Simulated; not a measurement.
# TaAl6Cl3: one candidate of a structure search

Where does this trial cell of TaAl6Cl3 go when cell and atoms are let free?

Method: DFT PBE, scalar-relativistic, plane waves, PAW.

### 1 The starting structure

The structure is cubic, space group Fm-3m (No. 225). Conventional cell: a = 9.126 Å, b = 9.126 Å, c = 9.126 Å, α = 90.00°, β = 90.00°, γ = 90.00°. Ta (site symmetry m-3m) is surrounded by 6 Al at 2.22 Å. Around Al (site symmetry 4mm) lie 1 Ta at 2.22 Å and 1 Cl at 2.35 Å. Cl (site symmetry -43m) is surrounded by 12 Al at 3.23 Å. Cl (site symmetry m-3m) has 6 Al at 2.35 Å as nearest neighbours.

As a file:

```xyz
10
Lattice="0.0000 4.5629 4.5629 4.5629 0.0000 4.5629 4.5629 4.5629 0.0000" Properties=species:S:1:pos:R:3 pbc="T T T"
Ta    0.0000    0.0000    0.0000
Al    4.5629    4.5629    2.2172
Al    6.9086    4.5629    4.5629
Al    4.5629    4.5629    6.9086
Al    4.5629    2.2172    4.5629
Al    4.5629    6.9086    4.5629
Al    2.2172    4.5629    4.5629
Cl    2.2814    2.2814    2.2814
Cl    6.8443    6.8443    6.8443
Cl    4.5629    4.5629    4.5629
```

The cell is invented: species swapped into a database cell of Na3IrF6 (Fm-3m, No. 225), with Cl on the Na sites, Ta on the Ir sites and Al on the F sites. Its size is a rough estimate.

### 2 The guess as it stands, on a coarse mesh

The input, input.yaml:

```yaml
crystal:
  lattice:
    - [0.0, 4.5628923, 4.5628923]
    - [4.5628923, 0.0, 4.5628923]
    - [4.5628923, 4.5628923, 0.0]
  atoms:
    - { symbol: Ta, position: [0.0, 0.0, 0.0] }
    - { symbol: Al, position: [0.24295717, 0.24295717, 0.75704283] }
    - { symbol: Al, position: [0.24295717, 0.75704283, 0.75704283] }
    - { symbol: Al, position: [0.75704283, 0.75704283, 0.24295717] }
    - { symbol: Al, position: [0.24295717, 0.75704283, 0.24295717] }
    - { symbol: Al, position: [0.75704283, 0.24295717, 0.75704283] }
    - { symbol: Al, position: [0.75704283, 0.24295717, 0.24295717] }
    - { symbol: Cl, position: [0.25, 0.25, 0.25] }
    - { symbol: Cl, position: [0.75, 0.75, 0.75] }
    - { symbol: Cl, position: [0.5, 0.5, 0.5] }
basis:
  ecutwfc: 420
kpoints:
  mp_grid: { grid: [4, 4, 4] }
hamiltonian:
  xc: pbe
scf:
  occupations: { method: gaussian, width: 0.1 }
  lower_state_search: "off"
output:
  forces: true
  stress: true
  eigenvalues: true
```

Started as:

```sh
$ dft run input.yaml --threads 1 --pin off --max-ram 2048MiB --backend cpu --events-out ev --progress --plain --runs-dir out
```

Output, shortened:

```text
Warning: RAYON_NUM_THREADS=1 ignored (pool sized by the plan → 1); use --threads N
[...]
Pseudopotentials: kind: paw
Pseudopotential: Ta, paw, valence charge 13, recommended cutoff 420 eV (normal), Ta.paw
Pseudopotential: Al, paw, valence charge 3, recommended cutoff 420 eV (normal), Al.paw
Pseudopotential: Cl, paw, valence charge 7, recommended cutoff 420 eV (normal), Cl.paw
Functional definition: PBE
[...]
Crystal: 10 atoms, lattice volume = 189.999 Å³
Basis set: ecut = 420 eV, 3719 PW (Γ), exchange–correlation on 90×90×90 points (8 copies of the dense FFT grid, shifted against one another)
Bands: 36, of which v1, the nominal top of the filled ones, is band 26 counted from 1 (25 counted from 0)
[...]
Entropy (-TS):   -0.022223 eV (-2.222 meV/atom)
Fermi energy:    8.186602 eV
[...]
--- Forces (eV/Å), atoms counted from 1 ---
  atom   1  Ta     0.00000000    -0.00000000    -0.00000000
  atom   2  Al     0.00000000     0.00000000     1.09919915
  atom   3  Al    -1.09919915     0.00000000     0.00000000
  atom   4  Al     0.00000000    -0.00000000    -1.09919915
  atom   5  Al     0.00000000     1.09919915    -0.00000000
  atom   6  Al    -0.00000000    -1.09919915     0.00000000
  atom   7  Al     1.09919915    -0.00000000     0.00000000
  atom   8  Cl     0.00000000     0.00000000    -0.00000000
[...]
--- Stress (GPa, compression-positive) ---
       26.465059      -0.000000       0.000000
        0.000000      26.465059      -0.000000
       -0.000000      -0.000000      26.465059
  P = ⅓ Tr σ = 26.4651 GPa (264.651 kbar)
--- Band table (eV; the first three rows and the last of 8) ---
[...]
```

It took 6 s on 1 thread of Arm Neoverse N1, shared host; peak memory 0.42 GiB.

The probe gives pressure 26.5 GPa, largest force 1.10 eV/Å, gap on this mesh none (metal). A guess like this is first relaxed loosely on the coarse mesh.

### 3 Spin check on a coarse mesh

Changes to input.yaml since step 2:

```diff
@@ -6,3 +6,3 @@
   atoms:
-    - { symbol: Ta, position: [0.0, 0.0, 0.0] }
+    - { symbol: Ta, position: [0.0, 0.0, 0.0], spin: 1.0 }
     - { symbol: Al, position: [0.24295717, 0.24295717, 0.75704283] }
@@ -29 +29,4 @@
   eigenvalues: true
+  populations: true
+magnetization:
+  spin_polarized: true
```

Started as:

```sh
$ dft run input.yaml --threads 1 --pin off --max-ram 2048MiB --backend cpu --events-out ev --progress --plain --runs-dir out
```

Output, shortened:

```text
[...]
SCF converged after 18 iterations
Magnetization: 0.0000 μB (26.0000 up, 26.0000 down)
Absolute magnetization: 0.0000 μB (∫|ρ↑−ρ↓|, with the PAW one-centre terms)
Spin contamination: 0.0000 ħ² per cell (⟨S²⟩ above its minimum at these occupations)
[...]
Free energy (F): -16384.069783 eV
[...]
E sigma→0 (E₀):  -16384.058672 eV
Entropy (-TS):   -0.022223 eV (-2.222 meV/atom)
Fermi energy:    8.186598 eV
[...]
--- Löwdin populations: 10 sites ---
  site symbol       q [e]    m [muB]
     0     Ta     14.2005    -0.0000
     1     Al      2.6711     0.0000
     2     Al      2.6711     0.0000
     3     Al      2.6711     0.0000
     4     Al      2.6711     0.0000
     5     Al      2.6711     0.0000
     6     Al      2.6711     0.0000
     7     Cl      7.2204    -0.0000
     8     Cl      7.2204    -0.0000
     9     Cl      6.8158    -0.0000
  spilling = 0.009927 (of n_electrons = 52.000000)
```

Run time: 28 s. Hardware: 1 thread of Arm Neoverse N1, shared host; peak memory 0.48 GiB.

By site:

```tsv
atom	Löwdin electrons
Ta1	14.20
Al2	2.67
Al3	2.67
Al4	2.67
Al5	2.67
Al6	2.67
Al7	2.67
Cl8	7.22
Cl9	7.22
Cl10	6.82
```

The Löwdin counts miss 0.52 of the 52 electrons, which the atomic orbitals do not span, so they are no charges.

The same cell is solved with trial moments on Ta. The largest site moment that stays is 0.00 μB and the cell's total 0.00 μB. The workflow keeps spin only above 0.25 μB on a site, so the next run goes without spin.

(Part 1 of 4 ends here.)
